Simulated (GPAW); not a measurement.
Runs of GPAW 26.7.0 on Sn3Te. Symmetry: Pm-3m, No. 221, cubic system. The conventional cell has a = 4.866 Å, b = 4.866 Å, c = 4.866 Å, α = 90.00°, β = 90.00°, γ = 90.00°. Te (site symmetry m-3m) has 12 Sn at 3.44 Å as nearest neighbours. Sn (site symmetry 4/mmm) has 4 Te at 3.44 Å and 8 Sn at 3.44 Å as nearest neighbours. The cell comes from a database or a generator and needn't be the stable form of this composition.

| level | gap on the mesh (eV) | pressure (GPa) | relaxed volume (Å³/atom) |
| --- | --- | --- | --- |
| PBEsol+D3(BJ) | none | -0.1 | (b) |
| PBEsol+D3 | none | 0.0 | (a) |
| PBEsol+D4 | none | 0.0 | 26.38 |
| PBEsol | none | 0.0 | 27.18 |
| PBEsol+D3(BJ)+ATM | none | -0.1 | 26.00 |

Alike in all rows: task relaxation of cell and atoms; potentials or basis PAW data sets generated in the run's folder for this functional, pw; no spin polarisation; cell relaxed; k mesh 6 × 6 × 6; cutoff (eV) 600; smearing fermi-dirac 0.05 eV.

Problem. Estimate the missing entries.

Solution. (a) 26.60; (b) 25.88.

Caveats: the real-space grid changes only in steps as the cell moves; pairwise dispersion overbinds metals, which lowers pressure and volume (some runs).

A k mesh can miss the band edges, and the runs leave out spin-orbit coupling on Sn, Te.

A gap of «none» marks a metal or a gap under the smearing width.

Cost: 5 timed runs behind this (inputs of 4 atoms) needed 2.4 to 2.6 min of wall time each (median 2.5 min), on one thread of Arm Neoverse V2. Of these: PBEsol cell relaxation, 2.4 min; PBEsol+D3 cell relaxation, 2.5 min; PBEsol+D4 cell relaxation, 2.5 min; PBEsol+D3(BJ) cell relaxation, 2.6 min. The times give a sense of scale, and aren't a controlled comparison. The hosts were shared, so the times are rough.
